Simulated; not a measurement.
# MnCoGe (P6_3/mmc): equation of state

Aim: the bulk modulus of MnCoGe (P6_3/mmc) from energies at several volumes around the relaxed one, with shape and atoms relaxed at each.

Computed with an electronic-structure code (DFT PBE, scalar-relativistic, plane waves, PAW, unless a step's input says otherwise).

**1. The structure to begin with**

The structure is hexagonal, space group P6_3/mmc (No. 194). Conventional cell: a = 4.079 Å, b = 4.079 Å, c = 5.124 Å, α = 90.00°, β = 90.00°, γ = 120.00°. Mn (site symmetry -3m) is surrounded by 2 Mn at 2.56 Å and 6 Co at 2.68 Å and 6 Ge at 2.68 Å. Co (site symmetry -6m2) has 5 Ge at 2.36 to 2.56 Å and 6 Mn at 2.68 Å as nearest neighbours. Ge (site symmetry -6m2) has 5 Co at 2.36 to 2.56 Å and 6 Mn at 2.68 Å as nearest neighbours.

As a file:

```
CELL_PARAMETERS angstrom
4.07916 0.00000 0.00000
-2.03958 3.53266 0.00000
0.00000 0.00000 5.12414
ATOMIC_POSITIONS crystal
Mn 0.00000 0.00000 0.00000
Mn 0.00000 0.00000 0.50000
Co 0.33333 0.66667 0.75000
Co 0.66667 0.33333 0.25000
Ge 0.66667 0.33333 0.75000
Ge 0.33333 0.66667 0.25000
```

An earlier run at PBE left this cell at 12.307 Å³/atom and 0.01 GPa (12×12×8 mesh).

Volume factors to run: 0.980, 1.020, 0.960, 1.040.

**2. Volume × 0.980**

Contents of input.yaml:

```yaml
crystal:
  lattice:
    - [4.0517825448, 0.0, 0.0]
    - [-2.0258912724, 3.5089466144, 0.0]
    - [0.0, 0.0, 5.0897525087]
  atoms:
    - { symbol: Mn, position: [0.0, 0.0, 0.0], spin: 2.93 }
    - { symbol: Mn, position: [0.0, 0.0, 0.5], spin: 2.93 }
    - { symbol: Co, position: [0.3333333333, 0.6666666667, 0.75], spin: 0.52 }
    - { symbol: Co, position: [0.6666666667, 0.3333333333, 0.25], spin: 0.52 }
    - { symbol: Ge, position: [0.6666666667, 0.3333333333, 0.75] }
    - { symbol: Ge, position: [0.3333333333, 0.6666666667, 0.25] }
basis:
  ecutwfc: 420
  ecutrho_ratio: 4
kpoints:
  mp_grid: { grid: [12, 12, 8] }
hamiltonian:
  xc: pbe
scf:
  occupations: { method: gaussian, width: 0.05 }
output:
  forces: true
  stress: true
  eigenvalues: true
  populations: true
magnetization:
  spin_polarized: true
relax:
  f_tol: 0.01
  max_steps: 40
  cell: { stress_tol: 0.1, fix: [volume] }
```

Run with:

```sh
> dft run input.yaml --threads 2 --pin off --max-ram 5120MiB --backend cpu --events-out ev --progress --plain --runs-dir out
```

The program printed:

```text
Warning: RAYON_NUM_THREADS=2 ignored (pool sized by the plan → 2); use --threads N
Engine: dft, x86_64-unknown-linux-gnu
Pseudopotentials: kind: paw
Pseudopotential: Mn, paw, valence charge 15, recommended cutoff 420 eV (normal), Mn.paw
Pseudopotential: Co, paw, valence charge 17, recommended cutoff 420 eV (normal), Co.paw
Pseudopotential: Ge, paw, valence charge 14, recommended cutoff 420 eV (normal), Ge.paw
Functional definition: PBE
  parameter kappa = 0.804
  parameter beta = 0.06672455060314922
  exchange = pbe_x(kappa = kappa, mu = beta*pi^2/3)
  correlation = pbe_c(beta = beta)
Crystal: 6 atoms, lattice volume = 72.363 Å³
Basis set: ecut = 420 eV, 1397 PW (Γ), exchange–correlation on 60×60×72 points (8 copies of the dense FFT grid, shifted against one another)
Bands: 60, of which v1, the nominal top of the filled ones, is band 46 counted from 1 (45 counted from 0)
Symmetry: 24 space group operations
Space group: P63/mmc (ITA 194), of the structure as read, at distance tolerance 4.2e-5 Å
Magnetic group: BNS 194.263 (UNI 1493), of the structure as read, at distance tolerance 4.2e-5 Å
k-points: 95 of 1152
Non-local potential: Mn, projectors of the file, l = 0: 3, l = 1: 2, l = 2: 3, l = 3: 1
Non-local potential: Co, projectors of the file, l = 0: 3, l = 1: 2, l = 2: 3, l = 3: 1
Non-local potential: Ge, projectors of the file, l = 0: 2, l = 1: 2, l = 2: 3, l = 3: 1
PAW form: soft (Blöchl's): semilocal exchange-correlation on the pseudo side does not see the compensation charge
PAW one-centre angular grid: Mn, 590 points (default); XC on 64 Gauss nodes
PAW one-centre angular grid: Co, 590 points (default); XC on 64 Gauss nodes
PAW one-centre angular grid: Ge, 590 points (default); XC on 64 Gauss nodes
Initial density: superposition of atomic densities (chi_scale 0.1, normalization cell)
Starting moments: Σ|m| = 6.9 μB on 4 of 6 sites
Initial wavefunctions: pseudopotential atomic-orbital guess
Functional: x = pbe(κ = 0.804, μ = 0.2195149727645171), c = pbe(β = 0.06672455060314922)
iter 1 solved again at ethr=2.73e-3 eV; its pass at ethr=3.10e-3 eV (dr2=2.51e0 eV) is discarded
SCF iter   1: F=—  HF=-26637.106152 eV  |F-HF|=—  |Δ(HF+E_count)|=         —  Δρ=4.26e-2 (↑4.26e-2 ↓3.68e-2)  dr2=2.52e0  dr2_m=2.22e-1  M=5.927 μB ∫|m|=6.353 μB  β_m=0.30  ethr=2.73e-3  ⟨swp⟩=1.3  Hψ=48442  notcnv=0
Mixer restart at iter 1: flushing history
preconditioner: auto → Kerker (q_TF=auto, 2.840 Å⁻¹)  [metal: Δε(μ)=0.005 eV  Ē_g=14.256 eV  σ=0.050 eV  W_gap=0.06  n_scr=22 (ndim 8)  ℏωp=33.8 eV  f_vac=0.000  D(μ)=3.39/eV (n_scr^D=22)]
spin=Collinear: Kerker preconditioning applied to the charge; magnetization (m = ρ↑ − ρ↓) channel mixes plain (no charge-response kernel on spin).
SCF iter   2: F=—  HF=-26636.949393 eV  |F-HF|=—  |Δ(HF+E_count)|=   1.57e-1  Δρ=2.05e-2 (↑1.75e-2 ↓2.05e-2)  dr2=7.06e-1  dr2_m=9.03e-2  M=6.049 μB ∫|m|=6.518 μB  β_m=0.35  ethr=2.73e-3  ⟨swp⟩=2.1  Hψ=15559  notcnv=0
SCF iter   3: F=—  HF=-26638.658723 eV  |F-HF|=—  |Δ(HF+E_count)|=    1.71e0  Δρ=1.65e-2 (↑1.65e-2 ↓1.57e-2)  dr2=6.39e-1  dr2_m=4.50e-2  M=6.094 μB ∫|m|=6.594 μB  β_m=0.65  ethr=7.68e-4  ⟨swp⟩=2.0  Hψ=14651  notcnv=0  defer=1030
SCF iter   4: F=—  HF=-26640.883114 eV  |F-HF|=—  |Δ(HF+E_count)|=    2.22e0  Δρ=1.73e-2 (↑1.73e-2 ↓1.51e-2)  dr2=7.42e-1  dr2_m=2.12e-3  M=6.085 μB ∫|m|=6.654 μB  β_m=0.65  ethr=6.94e-4  ⟨swp⟩=3.0  Hψ=17942  notcnv=0  defer=1080
SCF iter   5: F=—  HF=-26640.923874 eV  |F-HF|=—  |Δ(HF+E_count)|=   4.08e-2  Δρ=7.46e-3 (↑7.46e-3 ↓6.57e-3)  dr2=9.26e-2  dr2_m=9.30e-4  M=6.090 μB ∫|m|=6.685 μB  β_m=0.63  ethr=6.94e-4  ⟨swp⟩=3.0  Hψ=18598  notcnv=0  defer=1068
SCF iter   6: F=—  HF=-26640.930459 eV  |F-HF|=—  |Δ(HF+E_count)|=         —  Δρ=5.38e-3 (↑5.38e-3 ↓5.31e-3)  dr2=4.15e-2  dr2_m=3.66e-4  M=6.064 μB ∫|m|=6.657 μB  β_m=0.63  ethr=1.01e-4  ⟨swp⟩=2.0  Hψ=16024  notcnv=0  defer=1068
Mixer restart at iter 6: flushing history
SCF iter   7: F=—  HF=-26640.950077 eV  |F-HF|=—  |Δ(HF+E_count)|=   1.96e-2  Δρ=1.97e-3 (↑1.97e-3 ↓1.10e-3)  dr2=2.65e-3  dr2_m=2.24e-4  M=6.061 μB ∫|m|=6.655 μB  β_m=0.62  ethr=4.51e-5  ⟨swp⟩=2.1  Hψ=21745  notcnv=0  defer=1068
SCF iter   8: F=—  HF=-26640.949031 eV  |F-HF|=—  |Δ(HF+E_count)|=   1.05e-3  Δρ=2.46e-3 (↑2.46e-3 ↓2.32e-3)  dr2=1.15e-2  dr2_m=1.45e-5  M=6.061 μB ∫|m|=6.652 μB  β_m=0.62  ethr=2.88e-6  ⟨swp⟩=2.0  Hψ=22009  notcnv=0  defer=1068
SCF iter   9: F=—  HF=-26640.949500 eV  |F-HF|=—  |Δ(HF+E_count)|=   4.69e-4  Δρ=6.33e-4 (↑4.98e-4 ↓6.33e-4)  dr2=5.31e-4  dr2_m=2.12e-5  M=6.055 μB ∫|m|=6.647 μB  β_m=0.78  ethr=2.88e-6  ⟨swp⟩=2.0  Hψ=22189  notcnv=0  defer=1069
SCF iter  10: F=—  HF=-26640.949808 eV  |F-HF|=—  |Δ(HF+E_count)|=   3.08e-4  Δρ=6.08e-4 (↑6.08e-4 ↓5.50e-4)  dr2=2.98e-4  dr2_m=7.06e-5  M=6.062 μB ∫|m|=6.655 μB  β_m=0.70  ethr=5.77e-7  ⟨swp⟩=2.0  Hψ=20896  notcnv=0  defer=1068
SCF iter  11: F=—  HF=-26640.949747 eV  |F-HF|=—  |Δ(HF+E_count)|=   6.12e-5  Δρ=1.24e-4 (↑1.21e-4 ↓1.24e-4)  dr2=2.34e-5  dr2_m=4.98e-6  M=6.059 μB ∫|m|=6.651 μB  β_m=0.85  ethr=3.24e-7  ⟨swp⟩=2.0  Hψ=20141  notcnv=0  defer=1066
SCF iter  12: F=—  HF=-26640.949762 eV  |F-HF|=—  |Δ(HF+E_count)|=   1.47e-5  Δρ=1.00e-4 (↑1.00e-4 ↓7.45e-5)  dr2=1.25e-5  dr2_m=6.79e-7  M=6.060 μB ∫|m|=6.652 μB  β_m=0.85  ethr=2.54e-8  ⟨swp⟩=2.0  Hψ=18504  notcnv=0  defer=1066
SCF iter  13: F=—  HF=-26640.949764 eV  |F-HF|=—  |Δ(HF+E_count)|=   1.56e-6  Δρ=6.73e-5 (↑6.08e-5 ↓6.73e-5)  dr2=8.02e-6  dr2_m=2.49e-7  M=6.060 μB ∫|m|=6.652 μB  β_m=0.82  ethr=1.36e-8  ⟨swp⟩=2.0  Hψ=13337  notcnv=0  defer=1066
SCF iter  14: F=—  HF=-26640.949764 eV  |F-HF|=—  |Δ(HF+E_count)|=   1.50e-7  Δρ=2.14e-5 (↑2.14e-5 ↓1.95e-5)  dr2=9.11e-7  dr2_m=4.38e-8  M=6.060 μB ∫|m|=6.652 μB  β_m=0.89  ethr=8.72e-9  ⟨swp⟩=2.7  Hψ=16516  notcnv=0  defer=1066
SCF iter  15: F=—  HF=-26640.949764 eV  |F-HF|=—  |Δ(HF+E_count)|=   3.37e-8  Δρ=3.19e-6 (↑3.19e-6 ↓1.61e-6)  dr2=1.13e-8  dr2_m=1.29e-9  M=6.059 μB ∫|m|=6.652 μB  β_m=0.94  ethr=9.91e-10  ⟨swp⟩=1.9  Hψ=12943  notcnv=0  defer=1066
SCF iter  16: F=-26640.949764 eV  HF=-26640.949764 eV  |F-HF|=7.39e-9  |Δ(HF+E_count)|=   3.19e-9  Δρ=1.99e-6 (↑1.63e-6 ↓1.99e-6)  dr2=7.18e-9  dr2_m=7.43e-11  M=6.059 μB ∫|m|=6.652 μB  ethr=1.23e-11  ⟨swp⟩=7.4  Hψ=42994  notcnv=0
SCF 1 converged in 16 iterations: F = -26640.949764 eV  dr2 = 7.18e-9
relax step   1: F+E_penalty+E_count = -26640.94976366 eV  Δ(F+E_penalty+E_count) = +0.000e0 eV  max|allowed force component| = 7.430e-17 eV/Å  Δτ_max = 0.0000 Å  P = +3.498 GPa  Ω = 72.363 Å³  fix = [volume]  reactions: volume +3.498 GPa  (16 SCF iters, dr2 threshold 1.00e-7 eV, accepted)
[... 13 lines left out ...]
relax step   2: F+E_penalty+E_count = -26640.95013686 eV  Δ(F+E_penalty+E_count) = -3.732e-4 eV  max|allowed force component| = 1.112e-16 eV/Å  Δτ_max = 0.0000 Å  P = +3.443 GPa  Ω = 72.363 Å³  energy of the carried Pulay correction = -8.866e-7 eV  fix = [volume]  reactions: volume +3.443 GPa  (6 SCF iters, dr2 threshold 6.00e-7 eV, accepted)
[... 12 lines left out ...]
relax step   3: F+E_penalty+E_count = -26640.95025274 eV  Δ(F+E_penalty+E_count) = -1.159e-4 eV  max|allowed force component| = 3.720e-17 eV/Å  Δτ_max = 0.0000 Å  P = +3.392 GPa  Ω = 72.363 Å³  energy of the carried Pulay correction = -1.730e-6 eV  fix = [volume]  reactions: volume +3.392 GPa  (8 SCF iters, dr2 threshold 2.18e-7 eV, accepted)
[... 10 lines left out ...]
relax step   4: F+E_penalty+E_count = -26640.95025234 eV  Δ(F+E_penalty+E_count) = +4.023e-7 eV  max|allowed force component| = 2.467e-17 eV/Å  Δτ_max = 0.0000 Å  P = +3.392 GPa  Ω = 72.363 Å³  fix = [volume]  reactions: volume +3.392 GPa  stress off target by 7.02e-4 GPa on what of the cell is left free  SCF on the basis re-selected at this cell (its energy is not comparable with the rows above)  (5 SCF iters)
basis re-selected at this cell: Δ(F+E_penalty+E_count) = +4.023e-7 eV, ΔP = +0.000 GPa vs the last step (what re-selecting the basis moved, of the pressure what is left beyond the Pulay correction that the steps carried, after the strain that the cell walked since its last selection, with what the two solves' SCF thresholds leave and, on support functions, any second-order correction that the steps lacked; it is no measure of the basis error at this ecutwfc). This SCF's stress stands 7.02e-4 GPa from its target on what of the cell is left free (relax.cell.stress_tol is 1.00e-1 GPa) and its largest allowed force component is 2.47e-17 eV/Å (relax.f_tol is 1.00e-2 eV/Å): within both
an SCF from ferrimagnetic starting moments (-2.93, 2.93, 0.52, 0.52, 0.00, 0.00 Bohr magnetons, atom by atom) was not made, so that it is not known whether that order lies lower: the deck asks for what bars it, or types moments that do (magnetization.spin_polarized, in the input reference, names some of the keys), or the run goes by scf.lower_state_search: light, the default, which as a rule tries one only behind a close that has lost an order of both signs, or on which an open d or half-filled 4f shell of a PAW file has lost a moment that was set nearer to Hund's than to what is left; or, under a Hubbard U, one that names an f shell that the input leaves bare beside given moments, or a larger moment for a shell of low spin that is given one. standard, with a start from the atoms, tries one behind each close (in a relaxation, ahead of its steps or at their end). To set out from that order, type those moments (crystal.atoms[].spin; where shells were raised to Hund's moment, beside crystal.symmetry.detect: false) under scf.lower_state_search: light. The bands of the close that named these starting moments, or of the one ahead of a search that led to it (under cold or Methfessel-Paxton smearing those of the Gaussian ahead of it) read a cost of +51.84 meV for the turn to them, carried on from a small turn (+51.84 by the pairs of d shells alone)
SCF converged after 5 iterations
Magnetization: 6.0474 μB (49.0237 up, 42.9763 down)
Absolute magnetization: 6.6408 μB (∫|ρ↑−ρ↓|, with the PAW one-centre terms)
Spin contamination: 0.2532 ħ² per cell (⟨S²⟩ above its minimum at these occupations)
Per-site moments (μB) at R_I (Å): [(2.588240633827978, 1.047254569385029), (2.5882406338279775, 1.047254569385029), (0.4603074130007832, 0.966114574672447), (0.4603074130007838, 0.966114574672447), (-0.060211566407900576, 0.966114574672447), (-0.06021156640790116, 0.966114574672447)]
Free energy (F): -26640.950252 eV
Harris-Foulkes:  -26640.950252 eV  (|F-HF|=1.86e-10)
Internal energy: -26640.944023 eV  (E = F + TS)
E sigma→0 (E₀):  -26640.947138 eV
Entropy (-TS):   -0.006229 eV (-1.038 meV/atom)
Fermi energy:    17.918573 eV
--- Per-component energies (eV) ---
  E_band       = -936.848440
  E_kinetic    = 1754.756317
  E_local      = -13012.970899  (includes V_loc(G=0)·N_el)
  E_nonlocal   = 2243.805800
  E_hartree    = 5569.013904
  E_xc         = -700.848400
  E_vxc        = -836.835825  (∫ρ·V_xc dr)
  E_paw        = -9683.340940  (= ΣΔE_a)
  E_vpaw       = -2223.631573  (= ΣTr[D̂ρ^β])
  E_aug_tail   = 0.000773  (compensation charges beyond the density's cutoff)
  E_ewald      = -12811.360579
  E_smearing   = -0.006229  (= −TS)
  E_closure    = 0.000000  (closes the sum)
  Σ components = -26640.950252   (vs F -26640.950252, Δ=0.00e0)
--- Forces (eV/Å), atoms counted from 1 ---
  atom   1  Mn     0.00000000    -0.00000000     0.00000000
  atom   2  Mn     0.00000000     0.00000000     0.00000000
  atom   3  Co     0.00000000     0.00000000     0.00000000
  atom   4  Co     0.00000000     0.00000000     0.00000000
  atom   5  Ge     0.00000000     0.00000000     0.00000000
  atom   6  Ge     0.00000000     0.00000000     0.00000000
  max |Σ_I F_I| component: 7.40e-17 eV/Å
--- Stress (GPa, compression-positive) ---
        3.391504       0.000000       0.000000
        0.000000       3.391504       0.000000
        0.000000       0.000000       3.392557
  P = ⅓ Tr σ = 3.3919 GPa (33.919 kbar)
--- Band table (eV; the first three rows and the last of 190) ---
  k-point 0 ↑: bands = ["-77.0597", "-77.0593", "-62.5537", "-62.5163", "-40.4071", "-40.4071", "-40.4052", "-40.4052", "-40.3224", "-40.3165", "-31.4013", "-31.4013", "-31.3683", "-31.3683", "-31.2766", "-30.9648", "-6.6703", "-6.6631", "-6.6465", "-6.6465", "-6.6160", "-6.6160", "-6.6044", "-6.6044", "-6.6025", "-6.6025", "5.3822", "9.2622", "11.8900", "12.8379", "12.8379", "14.2366", "14.5182", "14.5182", "14.5577", "14.5577", "14.7171", "14.7171", "16.5440", "16.5440", "16.5525", "16.7463", "16.7463", "16.9150", "16.9150", "17.3019", "17.8084", "17.8084", "18.8546", "20.1885", "20.9319", "21.0925", "21.0925", "21.1474", "21.1474", "22.4777", "22.4777", "22.8457", "26.8313", "26.8313"]
[... 3 lines left out ...]
--- Relaxed structure (3 steps of the walk, 3 accepted, 1 SCFs on fresh bases) ---
  F+E_penalty+E_count = -26640.95025234 eV   max|allowed force component| = 2.467e-17 eV/Å   (the final SCF, on the basis selected at the relaxed cell)
  cell:  # Å, volume = 72.3635 Å³
    - [4.056629161855695, 0.0, 0.0]
    - [-2.0283145809278476, 3.5131439078998072, 0.0]
    - [0.0, 0.0, 5.077597912169838]
  atoms:
    - { symbol: Mn, position: [-2.6520964967612993e-35, 7.694559678601116e-36, -3.1532802775367574e-36] }
    - { symbol: Mn, position: [-2.2774289053704155e-35, 7.265760687223963e-36, 0.49999999999999994] }
    - { symbol: Co, position: [0.3333333333333333, 0.6666666666666666, 0.7499999999999999] }
    - { symbol: Co, position: [0.6666666666666666, 0.3333333333333333, 0.24999999999999997] }
    - { symbol: Ge, position: [0.6666666666666666, 0.3333333333333333, 0.7499999999999999] }
    - { symbol: Ge, position: [0.3333333333333333, 0.6666666666666666, 0.24999999999999997] }
--- Löwdin populations: 6 sites ---
  site symbol       q [e]    m [muB]
     0     Mn     14.4706     2.7587
     1     Mn     14.4706     2.7587
     2     Co     16.6358     0.4515
     3     Co     16.6358     0.4515
     4     Ge     14.5763    -0.1758
     5     Ge     14.5763    -0.1758
  spilling = 0.006899 (of n_electrons = 92.000000)
```

Run time: 81 s. Hardware: 2 threads of Intel Xeon 6975P-C (Granite Rapids), shared host; peak memory 0.93 GiB.

Relaxation path:

```tsv
step	energy from step 1 (meV/atom)	largest force component (eV/Å)	pressure (GPa)	volume (Å³/atom)
1	0.0	0.000	3.50	12.061
2	-0.1	0.000	3.44	12.061
3	-0.1	0.000	3.39	12.061
4	-0.1	0.000	3.39	12.061
```

Step 1 is the start. Step 4 repeats the geometry before it on a plane-wave basis chosen anew for the final cell, which leaves the energy as it was. The run keeps the 24 symmetry operations that it found, so it can't reach a distortion that breaks them.

Read off: volume 12.061 Å³/atom, pressure 3.39 GPa, a metal on this mesh, moments in the atoms' spheres Mn 2.59; Co 0.46; Ge -0.06 μB.

(Continued in part 2 of 4.)
